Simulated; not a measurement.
# TiCo: magnetism under pressure and tension, part 3 of 4

Aim: scale the cell of TiCo and follow its moments, with and without spin polarisation. Methods of the runs shown: PAW.

DFT PBE; a Materials Project cell. Earlier steps stand in the parts before.

### 16 Volume scaled by 1.05, no spin polarisation, PAW

input.yaml reads:

```yaml
crystal:
  lattice:
    - [3.0350723313, 0.0, 0.0]
    - [0.0, 3.0350723313, 0.0]
    - [0.0, 0.0, 3.0350723313]
  atoms:
    - { symbol: Ti, position: [0.0, 0.0, 0.0] }
    - { symbol: Co, position: [0.5, 0.5, 0.5] }
kpoints:
  mp_grid: { grid: [13, 13, 13] }
scf:
  occupations: { method: fermi_dirac, width: 0.03 }
  lower_state_search: "off"
hamiltonian:
  xc: pbe
  pseudopotentials: { kind: paw }
output:
  forces: true
  stress: true
  eigenvalues: true
```

Run with:

```
$ dft run input.yaml --threads 1 --pin off --max-ram 3072MiB --backend cpu --events-out ev --progress --plain --runs-dir out
```

Output, cut to the lines that bear on the results:

```text
[...]
Pseudopotentials: kind: paw
Pseudopotential: Ti, paw, valence charge 12, recommended cutoff 420 eV (normal)
Pseudopotential: Co, paw, valence charge 17, recommended cutoff 420 eV (normal)
Functional definition: PBE
[...]
Crystal: 2 atoms, lattice volume = 27.958 Å³
Basis set: ecut = 420 eV, 515 PW (Γ), exchange–correlation on 48×48×48 points (8 copies of the dense FFT grid, shifted against one another)
[...]
--- Stress (GPa, compression-positive) ---
       -9.903117       0.000000      -0.000000
        0.000000      -9.903117       0.000000
        0.000000       0.000000      -9.903117
  P = ⅓ Tr σ = -9.9031 GPa (-99.031 kbar)
--- Band table (eV; the first three rows and the last of 84) ---
  k-point 0: bands = ["-79.2081", "-42.4880", "-42.4880", "-42.4880", "-41.5767", "-17.6929", "-17.6929", "-17.6929", "8.1921", "12.1857", "12.1857", "14.3367", "14.3367", "14.3367", "16.4245", "16.4245", "18.2173", "18.2173", "18.2173"]
[...]
```

It took 2.8 s on 1 thread of Arm Neoverse V1, shared host; peak memory 0.33 GiB.

Result: pressure -9.90 GPa; no gap.

### 17 Volume scaled by 1.1, PAW

input.yaml reads:

```yaml
crystal:
  lattice:
    - [3.0825029975, 0.0, 0.0]
    - [0.0, 3.0825029975, 0.0]
    - [0.0, 0.0, 3.0825029975]
  atoms:
    - { symbol: Ti, position: [0.0, 0.0, 0.0], spin: -1.0 }
    - { symbol: Co, position: [0.5, 0.5, 0.5], spin: 2.0 }
magnetization:
  spin_polarized: true
kpoints:
  mp_grid: { grid: [13, 13, 13] }
scf:
  occupations: { method: fermi_dirac, width: 0.03 }
  lower_state_search: "off"
hamiltonian:
  xc: pbe
  pseudopotentials: { kind: paw }
output:
  forces: true
  stress: true
  eigenvalues: true
  populations: true
```

Run with:

```
$ dft run input.yaml --threads 1 --pin off --max-ram 3072MiB --backend cpu --events-out ev --progress --plain --runs-dir out
```

Output:

```text
Engine: dft
Pseudopotentials: kind: paw
Pseudopotential: Ti, paw, valence charge 12, recommended cutoff 420 eV (normal)
Pseudopotential: Co, paw, valence charge 17, recommended cutoff 420 eV (normal)
Functional definition: PBE
  parameter kappa = 0.804
  parameter beta = 0.06672455060314922
  exchange = pbe_x(kappa = kappa, mu = beta*pi^2/3)
  correlation = pbe_c(beta = beta)
Crystal: 2 atoms, lattice volume = 29.289 Å³
Basis set: ecut = 420 eV, 587 PW (Γ), exchange–correlation on 48×48×48 points (8 copies of the dense FFT grid, shifted against one another)
Bands: 20, of which v1, the nominal top of the filled ones, is band 15 counted from 1 (14 counted from 0)
Symmetry: 48 space group operations
Space group: Pm-3m (ITA 221), of the structure as read, at distance tolerance 3.1e-5 Å
Magnetic group: BNS 221.92 (UNI 1594), of the structure as read, at distance tolerance 3.1e-5 Å
k-points: 84 of 2197
Non-local potential: Ti, projectors of the file, l = 0: 3, l = 1: 2, l = 2: 3, l = 3: 1
Non-local potential: Co, projectors of the file, l = 0: 3, l = 1: 2, l = 2: 3, l = 3: 1
PAW form: soft (Blöchl's): semilocal exchange-correlation on the pseudo side does not see the compensation charge
PAW one-centre angular grid: Ti, 590 points (default); XC on 64 Gauss nodes
PAW one-centre angular grid: Co, 590 points (default); XC on 64 Gauss nodes
Initial density: superposition of atomic densities (chi_scale 0.1, normalization cell)
Starting moments: Σ|m| = 3 μB on 2 of 2 sites
Initial wavefunctions: pseudopotential atomic-orbital guess
Functional: x = pbe(κ = 0.804, μ = 0.2195149727645171), c = pbe(β = 0.06672455060314922)
SCF iter   1: F=—  HF=-7627.383249 eV  |F-HF|=—  |Δ(HF+E_count)|=         —  Δρ=1.93e-1 (↑2.29e-2 ↓1.93e-1)  dr2=1.30e1  dr2_m=2.58e0  M=0.428 μB ∫|m|=1.087 μB  β_m=0.30  ethr=3.10e-3  ⟨swp⟩=3.9  Hψ=12874  notcnv=0
preconditioner: auto → none  [metal: Δε(μ)=0.001 eV  Ē_g=5.413 eV  σ=0.030 eV  W_gap=0.01  n_scr=6 (ndim 8)  ℏωp=24.7 eV  f_vac=0.000  D(μ)=2.29/eV (n_scr^D=26)  sad-step TF]
SCF iter   2: F=—  HF=-7627.284977 eV  |F-HF|=—  |Δ(HF+E_count)|=   9.83e-2  Δρ=1.36e-1 (↑1.30e-1 ↓1.36e-1)  dr2=1.37e1  dr2_m=1.08e-1  M=0.906 μB ∫|m|=2.192 μB  β_m=0.30  ethr=3.10e-3  ⟨swp⟩=2.8  Hψ=8212  notcnv=0  defer=104
SCF iter   3: F=—  HF=-7626.435420 eV  |F-HF|=—  |Δ(HF+E_count)|=   8.50e-1  Δρ=4.58e-2 (↑2.29e-2 ↓4.58e-2)  dr2=3.75e-1  dr2_m=2.87e-1  M=0.752 μB ∫|m|=1.637 μB  β_m=0.30  ethr=3.10e-3  ⟨swp⟩=2.2  Hψ=7937  notcnv=0  defer=29
SCF iter   4: F=—  HF=-7626.449698 eV  |F-HF|=—  |Δ(HF+E_count)|=   1.43e-2  Δρ=2.78e-2 (↑2.78e-2 ↓1.43e-2)  dr2=1.76e-1  dr2_m=7.52e-2  M=0.829 μB ∫|m|=1.771 μB  β_m=0.30  ethr=1.29e-3  ⟨swp⟩=2.1  Hψ=5378  notcnv=0  defer=24
SCF iter   5: F=—  HF=-7626.495248 eV  |F-HF|=—  |Δ(HF+E_count)|=   4.55e-2  Δρ=3.66e-2 (↑7.56e-3 ↓3.66e-2)  dr2=3.36e-1  dr2_m=1.25e-1  M=0.803 μB ∫|m|=1.558 μB  β_m=0.30  ethr=6.08e-4  ⟨swp⟩=2.5  Hψ=6090  notcnv=0  defer=24
SCF iter   6: F=—  HF=-7626.482984 eV  |F-HF|=—  |Δ(HF+E_count)|=   1.23e-2  Δρ=1.35e-2 (↑1.35e-2 ↓9.83e-3)  dr2=1.17e-2  dr2_m=3.52e-2  M=0.841 μB ∫|m|=1.637 μB  β_m=0.30  ethr=6.08e-4  ⟨swp⟩=2.4  Hψ=5243  notcnv=0  defer=24
SCF iter   7: F=—  HF=-7626.491891 eV  |F-HF|=—  |Δ(HF+E_count)|=   8.91e-3  Δρ=1.21e-2 (↑8.83e-3 ↓1.21e-2)  dr2=3.84e-3  dr2_m=2.95e-2  M=0.846 μB ∫|m|=1.583 μB  β_m=0.30  ethr=4.03e-5  ⟨swp⟩=2.0  Hψ=4890  notcnv=0  defer=23
SCF iter   8: F=—  HF=-7626.497683 eV  |F-HF|=—  |Δ(HF+E_count)|=   5.79e-3  Δρ=8.77e-3 (↑7.84e-3 ↓8.77e-3)  dr2=4.20e-4  dr2_m=1.84e-2  M=0.851 μB ∫|m|=1.564 μB  β_m=0.30  ethr=1.32e-5  ⟨swp⟩=2.1  Hψ=4772  notcnv=0  defer=23
Mixer restart at iter 8: flushing history
spin-set hold released at iteration 8 (site moments contracting): the magnetisation degrees of freedom join the quasi-Newton model from the next iteration; the mixer history was flushed
SCF iter   9: F=—  HF=-7626.501675 eV  |F-HF|=—  |Δ(HF+E_count)|=   3.99e-3  Δρ=7.96e-3 (↑7.96e-3 ↓4.99e-3)  dr2=3.75e-3  dr2_m=1.09e-2  M=0.856 μB ∫|m|=1.555 μB  β_m=0.65  ethr=1.45e-6  ⟨swp⟩=2.1  Hψ=5475  notcnv=0  defer=23
SCF iter  10: F=—  HF=-7626.527694 eV  |F-HF|=—  |Δ(HF+E_count)|=   2.60e-2  Δρ=2.87e-2 (↑1.02e-2 ↓2.87e-2)  dr2=3.96e-1  dr2_m=2.39e-2  M=0.850 μB ∫|m|=1.409 μB  β_m=0.17  ethr=1.45e-6  ⟨swp⟩=3.0  Hψ=7662  notcnv=0  defer=25  recentre
SCF iter  11: F=—  HF=-7626.505668 eV  |F-HF|=—  |Δ(HF+E_count)|=   2.20e-2  Δρ=4.68e-3 (↑4.68e-3 ↓4.37e-3)  dr2=3.75e-5  dr2_m=5.48e-3  M=0.862 μB ∫|m|=1.508 μB  β_m=0.49  ethr=1.45e-6  ⟨swp⟩=2.4  Hψ=7962  notcnv=0  defer=22
SCF iter  12: F=—  HF=-7626.508689 eV  |F-HF|=—  |Δ(HF+E_count)|=   3.02e-3  Δρ=7.99e-4 (↑6.81e-4 ↓7.99e-4)  dr2=3.68e-5  dr2_m=1.40e-4  M=0.878 μB ∫|m|=1.411 μB  β_m=0.49  ethr=1.29e-7  ⟨swp⟩=2.8  Hψ=7638  notcnv=0  defer=23
SCF iter  13: F=—  HF=-7626.508799 eV  |F-HF|=—  |Δ(HF+E_count)|=   1.10e-4  Δρ=6.01e-4 (↑1.53e-4 ↓6.01e-4)  dr2=7.75e-5  dr2_m=2.23e-5  M=0.881 μB ∫|m|=1.390 μB  β_m=0.58  ethr=1.27e-7  ⟨swp⟩=2.5  Hψ=5996  notcnv=0  defer=23
SCF iter  14: F=—  HF=-7626.508821 eV  |F-HF|=—  |Δ(HF+E_count)|=   2.19e-5  Δρ=4.11e-4 (↑1.73e-4 ↓4.11e-4)  dr2=8.03e-5  dr2_m=1.03e-5  M=0.882 μB ∫|m|=1.385 μB  β_m=0.64  ethr=1.27e-7  ⟨swp⟩=2.0  Hψ=4858  notcnv=0  defer=23
SCF iter  15: F=—  HF=-7626.508825 eV  |F-HF|=—  |Δ(HF+E_count)|=   3.67e-6  Δρ=3.52e-5 (↑3.23e-5 ↓3.52e-5)  dr2=4.94e-7  dr2_m=2.05e-7  M=0.882 μB ∫|m|=1.381 μB  β_m=0.78  ethr=1.27e-7  ⟨swp⟩=2.3  Hψ=4676  notcnv=0  defer=23
iter 16 did not close the SCF: its close was put off for a magnetic moment that had not settled (scf_convergence_deferred on its scf_iter line)
SCF iter  16: F=-7626.508825 eV  HF=-7626.508825 eV  |F-HF|=1.83e-8  |Δ(HF+E_count)|=   3.91e-7  Δρ=1.87e-5 (↑1.13e-5 ↓1.87e-5)  dr2=3.25e-8  dr2_m=5.31e-8  M=0.882 μB ∫|m|=1.380 μB  β_m=0.89  ethr=3.45e-10  ⟨swp⟩=3.5  Hψ=13003  notcnv=0
SCF iter  17: F=-7626.508826 eV  HF=-7626.508826 eV  |F-HF|=9.18e-9  |Δ(HF+E_count)|=   8.21e-8  Δρ=3.73e-6 (↑2.90e-6 ↓3.73e-6)  dr2=9.74e-9  dr2_m=1.71e-10  M=0.882 μB ∫|m|=1.381 μB  ethr=1.12e-10  ⟨swp⟩=2.3  Hψ=11283  notcnv=0
SCF 1 converged in 17 iterations: F = -7626.508826 eV  dr2 = 9.74e-9
SCF converged after 17 iterations
Magnetization: 0.8820 μB (14.9410 up, 14.0590 down)
Absolute magnetization: 1.3810 μB (∫|ρ↑−ρ↓|, with the PAW one-centre terms)
Spin contamination: 0.1298 ħ² per cell (⟨S²⟩ above its minimum at these occupations)
Per-site moments (μB) at R_I (Å): [(-0.12857120380561954, 1.1011794350191304), (1.128613992228984, 1.1011794350191304)]
Free energy (F): -7626.508826 eV
Harris-Foulkes:  -7626.508826 eV  (|F-HF|=9.18e-9)
Internal energy: -7626.504268 eV  (E = F + TS)
E sigma→0 (E₀):  -7626.506547 eV
Entropy (-TS):   -0.004557 eV (-2.279 meV/atom)
Fermi energy:    14.851067 eV
--- Per-component energies (eV) ---
  E_band       = -455.074873
  E_kinetic    = 723.562048
  E_local      = -4063.424764  (includes V_loc(G=0)·N_el)
  E_nonlocal   = 460.184519
  E_hartree    = 1704.801706
  E_xc         = -255.783340
  E_vxc        = -326.145640  (∫ρ·V_xc dr)
  E_paw        = -2562.093080  (= ΣΔE_a)
  E_vpaw       = -658.848879  (= ΣTr[D̂ρ^β])
  E_aug_tail   = 0.000164  (compensation charges beyond the density's cutoff)
  E_ewald      = -3633.751521
  E_smearing   = -0.004557  (= −TS)
  E_closure    = -0.000000  (closes the sum)
  Σ components = -7626.508826   (vs F -7626.508826, Δ=0.00e0)
--- Forces (eV/Å), atoms counted from 1 ---
  atom   1  Ti    -0.00000000     0.00000000     0.00000000
  atom   2  Co    -0.00000000    -0.00000000    -0.00000000
  max |Σ_I F_I| component: 3.79e-29 eV/Å
--- Stress (GPa, compression-positive) ---
      -13.079465       0.000000       0.000000
        0.000000     -13.079465       0.000000
        0.000000       0.000000     -13.079465
  P = ⅓ Tr σ = -13.0795 GPa (-130.795 kbar)
--- Band table (eV; the first three rows and the last of 168) ---
  k-point 0 ↑: bands = ["-80.8903", "-44.1477", "-44.1477", "-44.1477", "-42.3655", "-18.4913", "-18.4913", "-18.4913", "7.5485", "11.0442", "11.0442", "13.0572", "13.0572", "13.0572", "15.2677", "15.2677", "17.2401", "17.2401", "17.2401", "23.0719"]
  k-point 1 ↑: bands = ["-80.8902", "-44.1488", "-44.1476", "-44.1476", "-42.3639", "-18.5037", "-18.4904", "-18.4904", "7.6564", "11.0830", "11.0862", "13.0488", "13.0488", "13.0727", "15.2282", "15.2834", "17.1043", "17.1043", "17.2214", "22.5092"]
  k-point 2 ↑: bands = ["-80.8901", "-44.1520", "-44.1474", "-44.1474", "-42.3597", "-18.5379", "-18.4879", "-18.4879", "7.9741", "11.1952", "11.2007", "13.0265", "13.0265", "13.1165", "15.1135", "15.3087", "16.7654", "16.7654", "17.1689", "21.2905"]
  k-point 83 ↓: bands = ["-79.5579", "-42.8599", "-42.8598", "-42.8598", "-42.4140", "-18.7618", "-18.7617", "-18.7617", "12.6895", "12.7666", "12.7666", "12.9731", "13.0000", "13.0000", "15.0733", "15.0733", "17.5055", "17.5055", "21.2753", "21.7323"]
--- Löwdin populations: 2 sites ---
  site symbol       q [e]    m [muB]
     0     Ti     11.8021    -0.1770
     1     Co     16.8081     1.1194
  spilling = 0.013442 (of n_electrons = 29.000000)
```

Run time: 13 s. Hardware: 1 thread of Arm Neoverse V1, shared host; peak memory 0.37 GiB.

In short: total moment 0.88 μB; site moments Ti1 -0.13, Co2 1.13 μB; pressure -13.08 GPa; no gap.

### 18 Volume scaled by 1.1, no spin polarisation, PAW

input.yaml: that of step 17 with these lines changed.

```diff
@@ -6,6 +6,4 @@
   atoms:
-    - { symbol: Ti, position: [0.0, 0.0, 0.0], spin: -1.0 }
-    - { symbol: Co, position: [0.5, 0.5, 0.5], spin: 2.0 }
-magnetization:
-  spin_polarized: true
+    - { symbol: Ti, position: [0.0, 0.0, 0.0] }
+    - { symbol: Co, position: [0.5, 0.5, 0.5] }
 kpoints:
@@ -22,2 +20 @@
   eigenvalues: true
-  populations: true
```

Run with:

```
$ dft run input.yaml --threads 1 --pin off --max-ram 3072MiB --backend cpu --events-out ev --progress --plain --runs-dir out
```

Output, cut to the lines that bear on the results:

```text
[...]
Pseudopotentials: kind: paw
Pseudopotential: Ti, paw, valence charge 12, recommended cutoff 420 eV (normal)
Pseudopotential: Co, paw, valence charge 17, recommended cutoff 420 eV (normal)
Functional definition: PBE
[...]
Crystal: 2 atoms, lattice volume = 29.289 Å³
Basis set: ecut = 420 eV, 587 PW (Γ), exchange–correlation on 48×48×48 points (8 copies of the dense FFT grid, shifted against one another)
[...]
--- Stress (GPa, compression-positive) ---
      -15.579699      -0.000000       0.000000
       -0.000000     -15.579699      -0.000000
        0.000000       0.000000     -15.579699
  P = ⅓ Tr σ = -15.5797 GPa (-155.797 kbar)
--- Band table (eV; the first three rows and the last of 84) ---
  k-point 0: bands = ["-80.0019", "-43.2810", "-43.2810", "-43.2810", "-42.5233", "-18.6469", "-18.6469", "-18.6469", "7.5259", "11.5515", "11.5515", "13.5586", "13.5586", "13.5586", "15.5233", "15.5233", "17.1987", "17.1987", "17.1987"]
[...]
```

Wall time 3.3 s (1 thread of Arm Neoverse V1, shared host); peak memory 0.33 GiB.

Read from it: pressure -15.58 GPa; no gap.

(Part 3 of 4 ends here.)
